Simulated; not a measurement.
# La2I: from a guess to a relaxed structure, part 2 of 2

Aim: relax a trial structure of La2I and see where it ends.

DFT PBE, scalar-relativistic, plane waves, PAW. The steps go on from the part before.

## 4. Relaxation repeated from the relaxed cell

input.yaml

```yaml
crystal:
  lattice:
    - [0.0, 3.8017189309, 3.8017189309]
    - [3.8017189309, 0.0, 3.8017189309]
    - [3.8017189309, 3.8017189309, 0.0]
  atoms:
    - { symbol: La, position: [0.25, 0.25, 0.25] }
    - { symbol: La, position: [0.75, 0.75, 0.75] }
    - { symbol: I, position: [0.0, 0.0, 0.0] }
basis:
  ecutwfc: 420
kpoints:
  mp_grid: { grid: [10, 10, 10] }
hamiltonian:
  xc: pbe
scf:
  occupations: { method: gaussian, width: 0.1 }
output:
  forces: true
  stress: true
  eigenvalues: true
relax:
  adjacent_minimum: "off"
  f_tol: 0.01
  max_steps: 80
  cell: { stress_tol: 0.05 }
```

On the command line:

```bash
dft run input.yaml --threads 1 --pin off --max-ram 2048MiB --backend cpu --events-out ev --progress --plain --runs-dir out
```

Log, cut to the lines that bear on the results:

```text
Warning: RAYON_NUM_THREADS=1 ignored (pool sized by the plan → 1); use --threads N
[...]
Pseudopotentials: kind: paw
Pseudopotential: La, paw, valence charge 11, recommended cutoff 420 eV (normal), La.paw
Pseudopotential: I, paw, valence charge 17, recommended cutoff 420 eV (normal), I.paw
Functional definition: PBE
[...]
Crystal: 3 atoms, lattice volume = 109.893 Å³
Basis set: ecut = 420 eV, 2109 PW (Γ), exchange–correlation on 72×72×72 points (8 copies of the dense FFT grid, shifted against one another)
Bands: 24, of which v1, the nominal top of the filled ones, is band 20 counted from 1 (19 counted from 0)
Symmetry: 48 space group operations
Space group: Fm-3m (ITA 225), of the structure as read, at distance tolerance 4.8e-5 Å
k-points: 47 of 1000
[...]
SCF iter   1: F=—  HF=-20014.101500 eV  |F-HF|=—  |Δ(HF+E_count)|=         —  Δρ=4.31e-3  dr2=2.29e-2  ethr=1.77e-3  ⟨swp⟩=7.7  Hψ=6134  notcnv=0
[...]
  atom   1  La    -0.00000000    -0.00000000    -0.00000000
  atom   2  La     0.00000000    -0.00000000     0.00000000
  atom   3  I     -0.00000000     0.00000000    -0.00000000
[...]
--- Stress (GPa, compression-positive) ---
        0.047959       0.000000       0.000000
        0.000000       0.047959       0.000000
       -0.000000       0.000000       0.047959
  P = ⅓ Tr σ = 0.0480 GPa (0.480 kbar)
--- Band table (eV; the first three rows and the last of 47) ---
[... band rows left out ...]
[...]
--- Relaxed structure (1 steps of the walk, 1 accepted, 1 SCFs on fresh bases) ---
  F+E_penalty+E_count = -20014.09297021 eV   max|allowed force component| = 1.311e-17 eV/Å   (the final SCF, on the basis selected at the relaxed cell)
  cell:  # Å, volume = 109.8930 Å³
    - [0.0, 3.8017189309, 3.8017189309]
    - [3.8017189309, 0.0, 3.8017189309]
    - [3.8017189309, 3.8017189309, 0.0]
  atoms:
    - { symbol: La, position: [0.24999999999999997, 0.24999999999999997, 0.24999999999999997] }
    - { symbol: La, position: [0.7499999999999999, 0.7499999999999999, 0.7499999999999999] }
    - { symbol: I, position: [0.0, 0.0, 0.0] }
```

It took 24 s on 1 thread of AMD EPYC 7R43 (Zen 3), shared host; peak memory 0.5 GiB.

The steps of the relaxation:

| step | energy from step 1 (eV/cell) | largest force component (eV/Å) | pressure (GPa) | volume (Å³) |
| --- | --- | --- | --- | --- |
| 1 | 0.0000 | 0.0000 | 0.05 | 109.89 |
| 2 | 0.0000 | 0.0000 | 0.05 | 109.89 |

Step 1 is the start. Step 2 repeats the geometry before it on a plane-wave basis chosen anew for that cell, so its energy need not be comparable with the rows above.

Lengths and angles in the start's conventional setting:

|  | before | after | change |
| --- | --- | --- | --- |
| a (Å) | 7.603 | 7.603 | 0.0 % |
| b (Å) | 7.603 | 7.603 | 0.0 % |
| c (Å) | 7.603 | 7.603 | 0.0 % |
| volume (Å³/atom) | 36.63 | 36.63 | 0.0 % |
| shortest distance (Å) | 3.292 | 3.292 | 0.0 % |
| space group (0.01 Å) | Fm-3m | Fm-3m | same |

Forces and stress were held to the start's 48 operations: a distortion of lower symmetry was not tested.

## 5. Variant: hubbard.sites [{species: La, l: f, u_eff: 2.0}], hubbard.double_counting fll

Edit input.yaml of step 4 so:

```diff
@@ -15,2 +15,3 @@
   xc: pbe
+  hubbard: { sites: [{ species: La, l: f, u_eff: 2.0 }], double_counting: fll }
 scf:
@@ -19,4 +20,4 @@
   forces: true
+  eigenvalues: true
   stress: true
-  eigenvalues: true
 relax:
```

On the command line:

```bash
dft run input.yaml --threads 1 --pin off --max-ram 2048MiB --backend cpu --events-out ev --progress --plain --runs-dir out
```

Log, cut to the lines that bear on the results:

```text
Warning: RAYON_NUM_THREADS=1 ignored (pool sized by the plan → 1); use --threads N
La: projections on atomic orbitals take those of the free atom [Kr 4d10] 4f0 5s2 5p6 5d1 6s2, of charge +0.00 (hamiltonian.pseudopotentials.projection_atoms); the dataset's partial waves leave at most 1.9e-5 of an orbital's norm unspanned inside its sphere
I: projections on atomic orbitals take those of the free atom [Kr] 4d10 5s2 5p5, of charge +0.00 (hamiltonian.pseudopotentials.projection_atoms); the dataset's partial waves leave at most 9.4e-6 of an orbital's norm unspanned inside its sphere
[...]
[... 4 set-up lines as earlier in the session ...]
[...]
Crystal: 3 atoms, lattice volume = 109.893 Å³
[...]
  atom   3  I     -0.00000000     0.00000000    -0.00000000
[...]
--- Stress (GPa, compression-positive) ---
       -0.002489      -0.000000      -0.000000
       -0.000000      -0.002489      -0.000000
       -0.000000      -0.000000      -0.002489
  P = ⅓ Tr σ = -0.0025 GPa (-0.025 kbar)
--- Band table (eV; the first three rows and the last of 47) ---
[... band rows left out ...]
[...]
Occupation matrices written to <dir>
--- Relaxed structure (3 steps of the walk, 3 accepted, 1 SCFs on fresh bases) ---
  F+E_penalty+E_count = -20013.88648358 eV   max|allowed force component| = 5.628e-17 eV/Å   (the final SCF, on the basis selected at the relaxed cell)
  cell:  # Å, volume = 111.3213 Å³
    - [-1.194227820209904e-34, 3.818119160880151, 3.818119160880151]
    - [3.818119160880151, -2.1416485575764277e-34, 3.818119160880151]
    - [3.818119160880151, 3.818119160880151, -1.1703432638057058e-34]
  atoms:
    - { symbol: La, position: [0.25, 0.25, 0.25] }
    - { symbol: La, position: [0.75, 0.75, 0.75] }
    - { symbol: I, position: [-5.857499038390422e-35, 7.176755578568446e-35, 3.166215696427247e-36] }
```

It took 63 s on 1 thread of AMD EPYC 7R43 (Zen 3), shared host; peak memory 0.65 GiB.

| run | ending | energy change | pressure (GPa) | gap (eV) | force (eV/Å) | cycles | time |
| --- | --- | --- | --- | --- | --- | --- | --- |
| step 4 | converged | 0 | 0.0 | 0.00 | 0.00 | - | 24 s |
| variant | converged | +68.8 meV/atom (U changed: no physical gain or loss) | 0.0 | 0.00 | 0.00 | - | 63 s |

Changing the Hubbard U moves the energy by +68.8 meV/atom, and the final volume goes from 109.89 to 111.32 Å³. The U term adds an energy of its own, so the shift says nothing about which run is better. Cost: 63 s against 24 s.

## 6. What came out

The summary covers parts 1 to 2. Changes of volume or cell count from the first structure of part 1.

| quantity | value |
| --- | --- |
| symmetry at the end (tolerance 0.05 Å) | space group Fm-3m (No. 225) |
| conventional cell | a = 7.603 Å, b = 7.603 Å, c = 7.603 Å, α = 90.00°, β = 90.00°, γ = 90.00° |
| volume | 36.63 Å³/atom |
| energy over the elements | -0.33 eV/atom |
| gap on the mesh | none (metal) |

The space group Fm-3m (No. 225) is kept, and the volume per atom shrinks by 9.9 % from the first guess. It lies below the elements, which doesn't yet make it stable: competing phases were not computed in this session. No finished test with a distortion of lower symmetry is shown, so the end may be a saddle point. Spin-orbit coupling is left out for I, La. The final runs have no spin polarisation, so no magnetic state was tried and one may lie lower.
